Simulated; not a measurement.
# C₃H₆AlFSi: one molecule under many settings, part 2 of 2

Gaussian basis; the settings change from run to run.

### Step 6. B2PLYP/pcseg-2

Options: unrestricted orbitals, coordinates scaled by 0.96, a point charge of 2.00 e beside it, high accuracy.

Contents of in.yaml:

```yaml
crystal:
  periodic: [false, false, false]
  atoms:
    - {symbol: C, position_ang: [-0.649289, -0.752952, 1.651087]}
    - {symbol: C, position_ang: [-0.237725, 0.359753, 1.153712]}
    - {symbol: Al, position_ang: [0.458053, 0.303569, -0.598538]}
    - {symbol: C, position_ang: [1.236540, -0.944914, -1.749830]}
    - {symbol: Si, position_ang: [-0.832226, 1.839842, 0.413080]}
    - {symbol: F, position_ang: [-2.312692, 2.281581, 0.401407]}
    - {symbol: H, position_ang: [-0.018397, -1.580146, 1.760708]}
    - {symbol: H, position_ang: [-1.628786, -0.896256, 1.992615]}
    - {symbol: H, position_ang: [1.936003, -1.546001, -1.250162]}
    - {symbol: H, position_ang: [1.718613, -0.472702, -2.552852]}
    - {symbol: H, position_ang: [0.496484, -1.573687, -2.150383]}
    - {symbol: H, position_ang: [-0.092563, 2.928923, 0.961795]}
basis:
  gaussian: {orbitals: pcseg-2, point_charges: [{charge: 2.00, position_ang: [5.079, 0.643, -0.871]}]}
magnetization: {spin_polarized: true, initial_magnetization: 0}
hamiltonian: {xc: {name: B2PLYP}}
accuracy: high
```

The run is started by

```bash
$ dft run in.yaml --threads 4 --pin off --events-out ev --progress --plain --max-ram 10444MiB
```

Log, shortened:

```text
Functional definition: B2PLYP
  name "B2PLYP"
  cite "Grimme, J. Chem. Phys. 124, 034108 (2006) doi:10.1063/1.2148954"
  cite "Becke, Phys. Rev. A 38, 3098 (1988) doi:10.1103/PhysRevA.38.3098"
  cite "Lee, Yang & Parr, Phys. Rev. B 37, 785 (1988) doi:10.1103/PhysRevB.37.785"
[...]
5030 factors; integrals over basis functions are off by at most 2.6e-8 eV
[...]
mean field -20383.31368483 eV, -749.0729616111 hartree, gradient 7.3e-8 eV, S^2 0.000000; 4 other end points of the search recorded, 0 dependent functions left out
14 core orbitals not correlated: weight in the atoms' cores, before any rotation towards them, 1.000 or more for the frozen orbitals, at most 0.000 for the correlated occupied ones
reference -20383.31371721 eV, -749.0729628013 hartree; 16, 16 occupied and 242, 242 virtual orbitals, 5030 factors
second order -30.37963319 eV of doubles, -0.00000000 eV of singles
Total energy: -20391.51621817 eV, -749.3743991518 hartree
```

Run time: 32 s. Hardware: 4 threads of Intel Xeon 6975P-C, shared host; peak memory 2.6 GiB.

⟨S²⟩ 0.000.

### Step 7. RPA/def2-TZVPD

Options: charge +1, multiplicity 2, a point charge of 2.00 e beside it, relativity set to scalar.

Contents of in.yaml:

```yaml
crystal:
  periodic: [false, false, false]
  atoms:
    - {symbol: C, position_ang: [-0.676343, -0.784325, 1.719882]}
    - {symbol: C, position_ang: [-0.247630, 0.374742, 1.201783]}
    - {symbol: Al, position_ang: [0.477138, 0.316218, -0.623477]}
    - {symbol: C, position_ang: [1.288063, -0.984285, -1.822739]}
    - {symbol: Si, position_ang: [-0.866902, 1.916502, 0.430291]}
    - {symbol: F, position_ang: [-2.409054, 2.376647, 0.418133]}
    - {symbol: H, position_ang: [-0.019164, -1.645986, 1.834071]}
    - {symbol: H, position_ang: [-1.696652, -0.933600, 2.075640]}
    - {symbol: H, position_ang: [2.016670, -1.610418, -1.302252]}
    - {symbol: H, position_ang: [1.790222, -0.492398, -2.659221]}
    - {symbol: H, position_ang: [0.517171, -1.639258, -2.239982]}
    - {symbol: H, position_ang: [-0.096420, 3.050961, 1.001870]}
basis:
  gaussian: {orbitals: def2-TZVPD, point_charges: [{charge: 2.00, position_ang: [6.084, -0.461, 0.325]}]}
total_charge: 1
magnetization: {spin_polarized: true, initial_magnetization: 1}
hamiltonian: {xc: {name: HF}, pseudopotentials: {relativity: scalar}}
correlation: {method: rpa}
```

Same command.

Log:

```text
Functional definition: HF
  name "HF"
  cite "Fock, Z. Phys. 61, 126 (1930) doi:10.1007/BF01340294"
  parent pbe
  exchange = exact_x
  correlation = 0
1931 factors; integrals over basis functions are off by at most 1.0e-3 eV
mean field evaluation 1: about -20348.0246 eV, gradient 4.4e1 eV
mean field evaluation 2: about -20348.0330 eV, gradient 4.4e1 eV
mean field evaluation 4: about -20356.8402 eV, gradient 4.1e0 eV
mean field evaluation 8: about -20357.1032 eV, gradient 3.0e-1 eV
mean field evaluation 16: about -20357.1178 eV, gradient 2.5e-6 eV
mean field evaluation 32: about -20356.0488 eV, gradient 5.2e0 eV
mean field -20357.11778613 eV, -748.1102800902 hartree, gradient 2.5e-6 eV, S^2 0.856930; 4 other end points of the search recorded, 0 dependent functions left out
14 core orbitals not correlated: weight in the atoms' cores, before any rotation towards them, 1.000 or more for the frozen orbitals, at most 0.000 for the correlated occupied ones
reference -20357.11778613 eV, -748.1102800902 hartree; 16, 15 occupied and 261, 262 virtual orbitals, 1931 factors
Total energy: -20385.86416172 eV, -749.1666899082 hartree
Relativity: scalar
```

It took 22 s on 4 threads of Intel Xeon 6975P-C, shared host; peak memory 1.2 GiB.

⟨S²⟩ 0.857. The spin excess of 0.11 shows a contaminated determinant.

### Step 8. HF/x2c-TZVPPall

Options: multiplicity 3, restricted open-shell orbitals, atoms shaken by 0.15 Å.

Contents of in.yaml:

```yaml
crystal:
  periodic: [false, false, false]
  atoms:
    - {symbol: C, position_ang: [-0.706624, -0.879326, 1.997173]}
    - {symbol: C, position_ang: [-0.388213, 0.672905, 1.424615]}
    - {symbol: Al, position_ang: [0.416859, 0.231071, -0.724228]}
    - {symbol: C, position_ang: [1.466712, -0.986787, -1.715070]}
    - {symbol: Si, position_ang: [-0.740593, 1.884417, 0.456052]}
    - {symbol: F, position_ang: [-2.538513, 2.345685, 0.195877]}
    - {symbol: H, position_ang: [-0.136504, -1.468133, 1.979174]}
    - {symbol: H, position_ang: [-1.690608, -1.081915, 2.158488]}
    - {symbol: H, position_ang: [1.912196, -1.541243, -1.315908]}
    - {symbol: H, position_ang: [1.538751, -0.650203, -2.520219]}
    - {symbol: H, position_ang: [0.446374, -1.577618, -2.187119]}
    - {symbol: H, position_ang: [-0.293525, 3.006975, 0.722218]}
basis:
  gaussian: {orbitals: x2c-TZVPPall}
magnetization: {spin_polarized: false, initial_magnetization: 2}
hamiltonian: {xc: {name: HF}}
```

Same command.

Log, shortened:

```text
Functional definition: HF
  name "HF"
  cite "Fock, Z. Phys. 61, 126 (1930) doi:10.1007/BF01340294"
  parent pbe
[...]
1933 factors; their error is unknown
[...]
mean field -20359.70675631 eV, -748.2054229894 hartree, gradient 1.5e-5 eV, S^2 2.000000; 1 other end points of the search recorded, 0 dependent functions left out
reference -20359.70675631 eV, -748.2054229894 hartree; 31, 29 occupied and 261, 263 virtual orbitals, 1933 factors
Total energy: -20359.70675631 eV, -748.2054229894 hartree
Relativity: scalar
```

Wall time 24 s (4 threads of Intel Xeon 6975P-C, shared host); peak memory 1.6 GiB.

### Step 9. B2GP-PLYP/aug-cc-pVTZ

Contents of in.yaml:

```yaml
crystal:
  periodic: [false, false, false]
  atoms:
    - {symbol: C, position_ang: [-0.676343, -0.784325, 1.719882]}
    - {symbol: C, position_ang: [-0.247630, 0.374742, 1.201783]}
    - {symbol: Al, position_ang: [0.477138, 0.316218, -0.623477]}
    - {symbol: C, position_ang: [1.288063, -0.984285, -1.822739]}
    - {symbol: Si, position_ang: [-0.866902, 1.916502, 0.430291]}
    - {symbol: F, position_ang: [-2.409054, 2.376647, 0.418133]}
    - {symbol: H, position_ang: [-0.019164, -1.645986, 1.834071]}
    - {symbol: H, position_ang: [-1.696652, -0.933600, 2.075640]}
    - {symbol: H, position_ang: [2.016670, -1.610418, -1.302252]}
    - {symbol: H, position_ang: [1.790222, -0.492398, -2.659221]}
    - {symbol: H, position_ang: [0.517171, -1.639258, -2.239982]}
    - {symbol: H, position_ang: [-0.096420, 3.050961, 1.001870]}
basis:
  gaussian: {orbitals: aug-cc-pVTZ}
hamiltonian: {xc: {name: B2GP-PLYP}}
output: {forces: true}
```

The command is unchanged.

Log, shortened:

```text
Functional definition: B2GP-PLYP
  name "B2GP-PLYP"
  cite "Karton, Tarnopolsky, Lamère, Schatz & Martin, J. Phys. Chem. A 112, 12868 (2008) doi:10.1021/jp801805p"
  cite "Becke, Phys. Rev. A 38, 3098 (1988) doi:10.1103/PhysRevA.38.3098"
  cite "Lee, Yang & Parr, Phys. Rev. B 37, 785 (1988) doi:10.1103/PhysRevB.37.785"
[...]
2431 factors; integrals over basis functions are off by at most 8.3e-4 eV
[...]
mean field -20378.09693099 eV, -748.8812494437 hartree, gradient 3.5e-6 eV, S^2 0.000000; 0 other end points of the search recorded, 0 dependent functions left out
14 core orbitals not correlated: weight in the atoms' cores, before any rotation towards them, 1.000 or more for the frozen orbitals, at most 0.000 for the correlated occupied ones
reference -20378.09710905 eV, -748.8812559872 hartree; 16, 16 occupied and 392, 392 virtual orbitals, 2431 factors
[...]
Atom 2 at     0.477138     0.316218    -0.623477 Å, force     0.077371    -0.015761    -0.086331 eV/Å
Atom 3 at     1.288063    -0.984285    -1.822739 Å, force     0.087706    -0.140132    -0.149675 eV/Å
Atom 4 at    -0.866902     1.916502     0.430291 Å, force     0.290577     0.243462    -0.003791 eV/Å
Atom 5 at    -2.409054     2.376647     0.418133 Å, force    -0.329809     0.092963     0.006721 eV/Å
Atom 6 at    -0.019164    -1.645986     1.834071 Å, force    -0.096249     0.122125    -0.027420 eV/Å
Atom 7 at    -1.696652    -0.933600     2.075640 Å, force     0.151289     0.017204    -0.034674 eV/Å
Atom 8 at     2.016670    -1.610418    -1.302252 Å, force    -0.094634     0.079496    -0.072961 eV/Å
Atom 9 at     1.790222    -0.492398    -2.659221 Å, force    -0.059005    -0.073332     0.103456 eV/Å
Atom 10 at     0.517171    -1.639258    -2.239982 Å, force     0.104356     0.077631     0.047998 eV/Å
Atom 11 at    -0.096420     3.050961     1.001870 Å, force    -0.088357    -0.092455    -0.044160 eV/Å
Dipole moment:     0.422391    -0.464636    -0.268374 e Å
```

Wall time 40 s (4 threads of Intel Xeon 6975P-C, shared host); peak memory 2.5 GiB.

Largest force 0.379 eV/Å, dipole 3.28 D.

### Step 10. wB97/6-31G

in.yaml: that of step 9 with these lines changed.

```diff
@@ -16,4 +16,3 @@
 basis:
-  gaussian: {orbitals: aug-cc-pVTZ}
-hamiltonian: {xc: {name: B2GP-PLYP}}
-output: {forces: true}
+  gaussian: {orbitals: 6-31G}
+hamiltonian: {xc: {name: wB97}}
```

Same command.

Log, shortened:

```text
Functional definition: wB97
  name "wB97"
  cite "Chai & Head-Gordon, J. Chem. Phys. 128, 084106 (2008) doi:10.1063/1.2834918"
  cite "Becke, J. Chem. Phys. 107, 8554 (1997) doi:10.1063/1.475007"
[...]
  # The coefficients of nought are those of the uniform gas.
[...]
      + integral(e_c_pw_opposite_spin*poly(b97_u_opposite, 1, cos1, cos2, cos3, cos4))
926 factors; integrals over basis functions are off by at most 2.4e-4 eV
431 factors; integrals over basis functions are off by at most 1.3e-5 eV
[...]
mean field -20393.84877228 eV, -749.4601189343 hartree, gradient 6.2e-5 eV, S^2 0.000000; 0 other end points of the search recorded, 0 dependent functions left out
reference -20393.84876037 eV, -749.4601184966 hartree; 30, 30 occupied and 44, 44 virtual orbitals, 926 factors
Total energy: -20393.84876037 eV, -749.4601184966 hartree
```

Run time: 1.4 s. Hardware: 4 threads of Intel Xeon 6975P-C, shared host.

### Step 11. All runs side by side

```
                level  charge  multiplicity               geometry  functions  energy (eV)   time
  rPW86-PBE/6-31++G**       1             2                relaxed        158   -20418.790   35 s
         B97/def2-SVP      -1             2                 shaken        122   -20384.383  3.3 s
     wPBEh/cc-pVTZ-DK       0             1                relaxed        272   -20423.237  4.1 s
      BHLYP/def2-SVPD       1             2                relaxed        179   -20380.224  7.5 s
       B2PLYP/pcseg-2       0             1   scaled, point charge        272   -20391.516   32 s
       RPA/def2-TZVPD       1             2  relaxed, point charge        291   -20385.864   22 s
      HF/x2c-TZVPPall       0             3                 shaken        292   -20359.707   24 s
B2GP-PLYP/aug-cc-pVTZ       0             1                relaxed        422   -20388.919   40 s
           wB97/6-31G       0             1                relaxed         74   -20393.849  1.4 s
```

### Step 12. Summary of results

The summary covers parts 1 to 2.

| quantity | value |
| --- | --- |
| runs | 9 |
| quickest | wB97/6-31G, 1.4 s |
| slowest | B2GP-PLYP/aug-cc-pVTZ, 40 s |
| spread of total energies, same state and geometry | 34.3 eV |
| dipole, same state and geometry | 3.27 to 3.28 D |

B2GP-PLYP/aug-cc-pVTZ took 29 times as long as wB97/6-31G. The jobs differ in tasks and options as well as level. The totals spread over 34 eV; they can't be compared across methods or bases. Some of these runs are scalar-relativistic and others not, which shifts the totals of all-electron atoms past neon by several eV an atom and more; core potentials, where a basis has them, take the core out of the total altogether. At the PBE0-D4/def2-TZVP geometry and in the same state, the sound runs without point charges leave forces up to 0.38 eV/Å (B2GP-PLYP/aug-cc-pVTZ).
